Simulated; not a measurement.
# C₅H₇ClO₂Sn: one molecule under many settings, part 2 of 2

Gaussian basis; the settings change from run to run.

## (5) HSE06/ANO-RCC-VTZP

Options: charge +1, multiplicity 2, atoms shaken by 0.03 Å, D3(BJ) dispersion.

Contents of in.yaml:

```yaml
crystal:
  periodic: [false, false, false]
  atoms:
    - {symbol: C, position_ang: [2.381549, -0.543708, -0.766344]}
    - {symbol: C, position_ang: [1.160505, -0.411257, 0.095036]}
    - {symbol: C, position_ang: [0.106103, 0.295537, -0.398891]}
    - {symbol: C, position_ang: [-1.109441, 0.578422, 0.308624]}
    - {symbol: C, position_ang: [-2.143182, 1.415399, -0.268967]}
    - {symbol: O, position_ang: [-1.300068, 0.149859, 1.463725]}
    - {symbol: Sn, position_ang: [-0.318223, -1.376512, 2.507527]}
    - {symbol: Cl, position_ang: [-1.269800, -3.077290, 1.027318]}
    - {symbol: O, position_ang: [1.258881, -0.965665, 1.218229]}
    - {symbol: H, position_ang: [2.531852, -1.625053, -1.058009]}
    - {symbol: H, position_ang: [3.269195, -0.245612, -0.166943]}
    - {symbol: H, position_ang: [2.360275, 0.020402, -1.693052]}
    - {symbol: H, position_ang: [0.163290, 0.718586, -1.361644]}
    - {symbol: H, position_ang: [-1.889426, 1.911685, -1.242911]}
    - {symbol: H, position_ang: [-3.113413, 0.804642, -0.325399]}
    - {symbol: H, position_ang: [-2.360356, 2.236954, 0.460492]}
basis:
  gaussian: {orbitals: ANO-RCC-VTZP}
total_charge: 1
magnetization: {spin_polarized: true, initial_magnetization: 1}
hamiltonian: {xc: {name: HSE06}, dispersion: d3bj}
output: {forces: true}
```

The run is started by

```sh
dft run in.yaml --threads 5 --pin off --events-out ev --progress --plain --max-ram 66560MiB --backend cuda --devices 0, --max-vram 37GiB
```

What it wrote:

```text
Functional definition: HSE06
  name "HSE06"
  cite "Heyd, Scuseria & Ernzerhof, J. Chem. Phys. 118, 8207 (2003) doi:10.1063/1.1564060"
  cite "Krukau, Vydrov, Izmaylov & Scuseria, J. Chem. Phys. 125, 224106 (2006) doi:10.1063/1.2404663"
  cite "Heyd & Scuseria, J. Chem. Phys. 120, 7274 (2004) doi:10.1063/1.1668634"
  cite "Ernzerhof & Perdew, J. Chem. Phys. 109, 3313 (1998) doi:10.1063/1.476928"
  cite "Perdew, Burke & Ernzerhof, Phys. Rev. Lett. 77, 3865 (1996) doi:10.1103/PhysRevLett.77.3865"
  parent pbe
  parameter a = 0.25
  parameter omega = 0.11/bohr
  # The whole range is PBE's own exchange, as in plane waves. The composition of these papers is wPBEh.
  exchange = pbe_x - a*pbe_x_sr(omega) + a*exact_x_sr(omega)
  correlation = pbe_c
3094 factors; their error is unknown
173 factors; integrals over basis functions are off by at most 2.3e-6 eV
mean field evaluation 1: about -189966.1062 eV, gradient 8.2e1 eV
mean field evaluation 2: about -189638.8969 eV, gradient 2.5e2 eV
mean field evaluation 4: about -189998.1657 eV, gradient 3.6e1 eV
mean field evaluation 8: about -190005.2559 eV, gradient 2.8e0 eV
mean field evaluation 16: about -190005.4954 eV, gradient 4.6e-2 eV
mean field evaluation 32: about -190005.4954 eV, gradient 2.0e-4 eV
mean field evaluation 64: about -190005.2976 eV, gradient 1.9e0 eV
mean field -190005.49540778 eV, -6982.5731658854 hartree, gradient 3.6e-5 eV, S^2 0.762394; 7 other end points of the search recorded, 0 dependent functions left out
the calculation of the forces begins
reference -190005.49549885 eV, -6982.5731692321 hartree; 60, 59 occupied and 350, 351 virtual orbitals, 3094 factors
Total energy: -190005.86355923 eV, -6982.5866952016 hartree
Relativity: scalar
Atom 0 at     2.381549    -0.543708    -0.766344 Å, force     0.770690    -0.788219     0.186116 eV/Å
Atom 1 at     1.160505    -0.411257     0.095036 Å, force     2.598635    -0.418824    -1.153414 eV/Å
Atom 2 at     0.106103     0.295537    -0.398891 Å, force    -2.525927     0.622051     0.375860 eV/Å
Atom 3 at    -1.109441     0.578422     0.308624 Å, force     1.341115     0.116691    -0.627947 eV/Å
Atom 4 at    -2.143182     1.415399    -0.268967 Å, force    -1.748873     1.104972    -0.523051 eV/Å
Atom 5 at    -1.300068     0.149859     1.463725 Å, force    -0.740684    -0.565161     0.943351 eV/Å
Atom 6 at    -0.318223    -1.376512     2.507527 Å, force    -0.357498    -0.635780    -0.064075 eV/Å
Atom 7 at    -1.269800    -3.077290     1.027318 Å, force     0.364766     0.620009     0.589631 eV/Å
Atom 8 at     1.258881    -0.965665     1.218229 Å, force    -0.229189    -0.716658     0.765826 eV/Å
Atom 9 at     2.531852    -1.625053    -1.058009 Å, force    -0.226286     0.943360     0.513806 eV/Å
Atom 10 at     3.269195    -0.245612    -0.166943 Å, force    -0.442256    -0.235301    -0.382952 eV/Å
Atom 11 at     2.360275     0.020402    -1.693052 Å, force    -0.181191     0.218737     0.065254 eV/Å
Atom 12 at     0.163290     0.718586    -1.361644 Å, force     0.282680     0.276907    -0.979946 eV/Å
Atom 13 at    -1.889426     1.911685    -1.242911 Å, force    -0.243593    -0.801060     0.843775 eV/Å
Atom 14 at    -3.113413     0.804642    -0.325399 Å, force     1.295843     0.856598    -0.099368 eV/Å
Atom 15 at    -2.360356     2.236954     0.460492 Å, force     0.041768    -0.598323    -0.452867 eV/Å
Dipole moment:     0.234541     0.909623    -0.531972 e Å
```

Wall time 29 s (1 × H100 (card shared with other runs) with 5 threads of AMD EPYC 7R13, shared host); peak host memory 1.9 GiB.

Largest force 2.874 eV/Å, ⟨S²⟩ 0.762.

## (6) SPW92/def2-mTZVPP

Set apart from the defaults: charge +1, multiplicity 2, atoms shaken by 0.03 Å, a grid of angular degree 11, high accuracy.

Contents of in.yaml:

```yaml
crystal:
  periodic: [false, false, false]
  atoms:
    - {symbol: C, position_ang: [2.419460, -0.568152, -0.770857]}
    - {symbol: C, position_ang: [1.180571, -0.453717, 0.091796]}
    - {symbol: C, position_ang: [0.063855, 0.324247, -0.347285]}
    - {symbol: C, position_ang: [-1.066109, 0.571325, 0.390333]}
    - {symbol: C, position_ang: [-2.072099, 1.481346, -0.302899]}
    - {symbol: O, position_ang: [-1.313109, 0.142231, 1.546633]}
    - {symbol: Sn, position_ang: [-0.351637, -1.401064, 2.572730]}
    - {symbol: Cl, position_ang: [-1.251937, -3.025830, 1.016570]}
    - {symbol: O, position_ang: [1.279479, -0.939325, 1.207050]}
    - {symbol: H, position_ang: [2.525395, -1.577634, -0.980090]}
    - {symbol: H, position_ang: [3.245369, -0.243436, -0.209346]}
    - {symbol: H, position_ang: [2.300588, 0.050805, -1.670094]}
    - {symbol: H, position_ang: [0.147352, 0.740282, -1.308069]}
    - {symbol: H, position_ang: [-1.865152, 1.840043, -1.213333]}
    - {symbol: H, position_ang: [-3.054926, 0.881380, -0.359796]}
    - {symbol: H, position_ang: [-2.393435, 2.280066, 0.447552]}
basis:
  gaussian: {orbitals: def2-mTZVPP, final_grid: {core_spheres: 5, valence_spheres: 4, degree: 11}}
total_charge: 1
magnetization: {spin_polarized: true, initial_magnetization: 1}
hamiltonian: {xc: {name: SPW92}}
accuracy: high
output: {forces: true}
```

The run is started by

```sh
dft run in.yaml --threads 5 --pin off --events-out ev --progress --plain --max-ram 66560MiB --backend cpu
```

What it wrote, cut to the lines that bear on the results:

```text
Functional definition: SPW92
  name "SPW92"
  cite "Dirac, Proc. Camb. Phil. Soc. 26, 376 (1930) doi:10.1017/S0305004100016108"
  cite "Slater, Phys. Rev. 81, 385 (1951) doi:10.1103/PhysRev.81.385"
  cite "Perdew & Wang, Phys. Rev. B 45, 13244 (1992) doi:10.1103/PhysRevB.45.13244"
[...]
5221 factors; integrals over basis functions are off by at most 4.8e-8 eV
[...]
mean field -27617.36608006 eV, -1014.9194837193 hartree, gradient 1.7e-8 eV, S^2 0.751853; 8 other end points of the search recorded, 0 dependent functions left out
[...]
reference -27617.36608309 eV, -1014.9194838304 hartree; 46, 45 occupied and 195, 196 virtual orbitals, 5221 factors
Total energy: -27617.36608309 eV, -1014.9194838304 hartree
Atom 0 at     2.419460    -0.568152    -0.770857 Å, force    -2.645176     2.241106    -0.164998 eV/Å
[...]
Atom 6 at    -0.351637    -1.401064     2.572730 Å, force     0.204247    -0.408992     0.059755 eV/Å
Atom 7 at    -1.251937    -3.025830     1.016570 Å, force     0.201723     0.310856     0.350269 eV/Å
Atom 8 at     1.279479    -0.939325     1.207050 Å, force     0.022278    -1.802596     2.613320 eV/Å
Atom 9 at     2.525395    -1.577634    -0.980090 Å, force     0.484292    -2.554603    -0.766649 eV/Å
Atom 10 at     3.245369    -0.243436    -0.209346 Å, force     1.415077     0.508763     1.109095 eV/Å
Atom 11 at     2.300588     0.050805    -1.670094 Å, force     0.114303    -0.119460    -0.173082 eV/Å
Atom 12 at     0.147352     0.740282    -1.308069 Å, force     0.091373     0.811727    -1.526933 eV/Å
Atom 13 at    -1.865152     1.840043    -1.213333 Å, force     1.278116     1.511837    -3.711586 eV/Å
Atom 14 at    -3.054926     0.881380    -0.359796 Å, force     0.940635     0.492858    -0.069558 eV/Å
Atom 15 at    -2.393435     2.280066     0.447552 Å, force     0.503801    -0.626987    -0.753617 eV/Å
Dipole moment:     0.295853     0.838132    -0.571498 e Å
```

Wall time 24 s (5 threads of AMD EPYC 7R13, shared host); peak memory 1.9 GiB.

Largest force 6.740 eV/Å, ⟨S²⟩ 0.752.

## (7) BLYP/def2-SVP

This run has D3(BJ) with three-body dispersion, high accuracy.

Contents of in.yaml:

```yaml
crystal:
  periodic: [false, false, false]
  atoms:
    - {symbol: C, position_ang: [2.405422, -0.546286, -0.763533]}
    - {symbol: C, position_ang: [1.193780, -0.409137, 0.100356]}
    - {symbol: C, position_ang: [0.097931, 0.319503, -0.362964]}
    - {symbol: C, position_ang: [-1.067154, 0.584573, 0.357429]}
    - {symbol: C, position_ang: [-2.126943, 1.447098, -0.247733]}
    - {symbol: O, position_ang: [-1.327518, 0.156829, 1.527880]}
    - {symbol: Sn, position_ang: [-0.341206, -1.436190, 2.559492]}
    - {symbol: Cl, position_ang: [-1.228572, -3.060622, 1.023442]}
    - {symbol: O, position_ang: [1.274433, -0.985672, 1.232635]}
    - {symbol: H, position_ang: [2.535312, -1.602945, -1.012310]}
    - {symbol: H, position_ang: [3.287932, -0.238680, -0.198615]}
    - {symbol: H, position_ang: [2.332956, 0.034733, -1.681148]}
    - {symbol: H, position_ang: [0.175231, 0.750913, -1.350448]}
    - {symbol: H, position_ang: [-1.828101, 1.866206, -1.206834]}
    - {symbol: H, position_ang: [-3.029899, 0.845096, -0.380165]}
    - {symbol: H, position_ang: [-2.376704, 2.251980, 0.446815]}
basis:
  gaussian: {orbitals: def2-SVP}
hamiltonian: {xc: {name: BLYP}, dispersion: d3bjatm}
accuracy: high
```

Launched as before.

What it wrote:

```text
Functional definition: BLYP
  name "BLYP"
  cite "Becke, Phys. Rev. A 38, 3098 (1988) doi:10.1103/PhysRevA.38.3098"
  cite "Lee, Yang & Parr, Phys. Rev. B 37, 785 (1988) doi:10.1103/PhysRevB.37.785"
  parameter beta = 0.0042
  parameter a = 0.04918
  parameter b = 0.132
  parameter c = 0.2533
  parameter d = 0.349
  exchange = b88_x(beta = beta)
  correlation = lyp_c(a = a, b = b, c = c, d = d)
4343 factors; integrals over basis functions are off by at most 6.4e-8 eV
mean field evaluation 1: about -27717.1492 eV, gradient 8.8e1 eV
mean field evaluation 2: about -27641.9446 eV, gradient 1.9e2 eV
mean field evaluation 4: about -27733.7907 eV, gradient 2.0e1 eV
mean field evaluation 8: about -27734.7601 eV, gradient 6.4e-1 eV
mean field evaluation 16: about -27734.7495 eV, gradient 1.0e-3 eV
mean field -27734.74953346 eV, -1019.2332460661 hartree, gradient 5.6e-8 eV, S^2 0.000000; 0 other end points of the search recorded, 0 dependent functions left out
reference -27734.74960520 eV, -1019.2332487025 hartree; 46, 46 occupied and 131, 131 virtual orbitals, 4343 factors
Total energy: -27735.79588404 eV, -1019.2716987409 hartree
```

Wall time 7 s (5 threads of AMD EPYC 7R13, shared host); peak memory 0.97 GiB.

## (8) LC-wPBE/def2-SVPD

This run has charge +1, multiplicity 2, restricted open-shell orbitals, a point charge of 0.50 e beside it.

Changes to in.yaml since step 7:

```diff
@@ -20,4 +20,6 @@
 basis:
-  gaussian: {orbitals: def2-SVP}
-hamiltonian: {xc: {name: BLYP}, dispersion: d3bjatm}
-accuracy: high
+  gaussian: {orbitals: def2-SVPD, point_charges: [{charge: 0.50, position_ang: [8.149, -0.049, -0.018]}]}
+total_charge: 1
+magnetization: {spin_polarized: false, initial_magnetization: 1}
+hamiltonian: {xc: {name: LC-wPBE}}
+output: {forces: true}
```

The command is unchanged.

What it wrote, cut to the lines that bear on the results:

```text
Functional definition: LC-wPBE
  name "LC-wPBE"
  cite "Vydrov & Scuseria, J. Chem. Phys. 125, 234109 (2006) doi:10.1063/1.2409292"
  cite "Heyd & Scuseria, J. Chem. Phys. 120, 7274 (2004) doi:10.1063/1.1668634"
  cite "Ernzerhof & Perdew, J. Chem. Phys. 109, 3313 (1998) doi:10.1063/1.476928"
  cite "Perdew, Burke & Ernzerhof, Phys. Rev. Lett. 77, 3865 (1996) doi:10.1103/PhysRevLett.77.3865"
  parent pbe
[...]
2292 factors; their error is unknown
1030 factors; integrals over basis functions are off by at most 4.1e-5 eV
[...]
mean field -27721.55058988 eV, -1018.7481938364 hartree, gradient 6.9e-6 eV, S^2 0.750000; 6 other end points of the search recorded, 0 dependent functions left out
[...]
reference -27721.55058989 eV, -1018.7481938367 hartree; 46, 45 occupied and 215, 216 virtual orbitals, 2292 factors
Total energy: -27721.55058989 eV, -1018.7481938367 hartree
[...]
Atom 6 at    -0.341206    -1.436190     2.559492 Å, force    -0.524593    -1.519502     2.162043 eV/Å
Atom 7 at    -1.228572    -3.060622     1.023442 Å, force     0.217179     0.467287    -0.040436 eV/Å
Atom 8 at     1.274433    -0.985672     1.232635 Å, force    -0.243734     1.416510    -2.692720 eV/Å
Atom 9 at     2.535312    -1.602945    -1.012310 Å, force    -0.041043    -0.221362    -0.015560 eV/Å
Atom 10 at     3.287932    -0.238680    -0.198615 Å, force     0.093703     0.033521     0.148199 eV/Å
Atom 11 at     2.332956     0.034733    -1.681148 Å, force     0.038866     0.085391    -0.205914 eV/Å
Atom 12 at     0.175231     0.750913    -1.350448 Å, force    -0.005565     0.104050    -0.339395 eV/Å
Atom 13 at    -1.828101     1.866206    -1.206834 Å, force    -0.008920     0.111827    -0.199787 eV/Å
Atom 14 at    -3.029899     0.845096    -0.380165 Å, force    -0.164342    -0.166667     0.015298 eV/Å
Atom 15 at    -2.376704     2.251980     0.446815 Å, force    -0.059968     0.109068     0.170477 eV/Å
Dipole moment:     0.402990     1.478649    -1.095331 e Å
```

Run time: 47 s. Hardware: 5 threads of AMD EPYC 7R13, shared host; peak memory 2.1 GiB.

Largest force 5.071 eV/Å.

## (9) All runs side by side

| level | charge | multiplicity | geometry | functions | energy (eV) | time |
| --- | --- | --- | --- | --- | --- | --- |
| wB97M-V/ANO-RCC-VTZP | 0 | 1 | relaxed | 410 | -190017.980 | 11 s |
| SVWN5/x2c-TZVPPall | 0 | 3 | relaxed | 417 | -189757.764 | 27 s |
| rPW86-PBE/def2-mTZVP | 0 | 3 | scaled | 222 | -27785.263 | 53 s |
| HSE06/ANO-RCC-VTZP | 1 | 2 | shaken | 410 | -190005.864 | 29 s |
| SPW92/def2-mTZVPP | 1 | 2 | shaken | 241 | -27617.366 | 24 s |
| BLYP/def2-SVP | 0 | 1 | relaxed | 177 | -27735.796 | 7 s |
| LC-wPBE/def2-SVPD | 1 | 2 | relaxed, point charge | 261 | -27721.551 | 47 s |

## (10) Outcome

What follows sums up all 2 parts.

| quantity | value |
| --- | --- |
| runs | 7 |
| quickest | BLYP/def2-SVP, 7 s |
| slowest | rPW86-PBE/def2-mTZVP, 53 s |
| spread of total energies, same state and geometry | 162282.2 eV |

**Reading.** Run time spans a factor of 7, from BLYP/def2-SVP to rPW86-PBE/def2-mTZVP. The jobs differ in tasks and options as well as level. The totals spread over 162282 eV; they can't be compared across methods or bases. Some of these runs are scalar-relativistic and others not, which shifts the totals of all-electron atoms past neon by eV; core potentials, where a basis has them, take the core out of the total altogether.
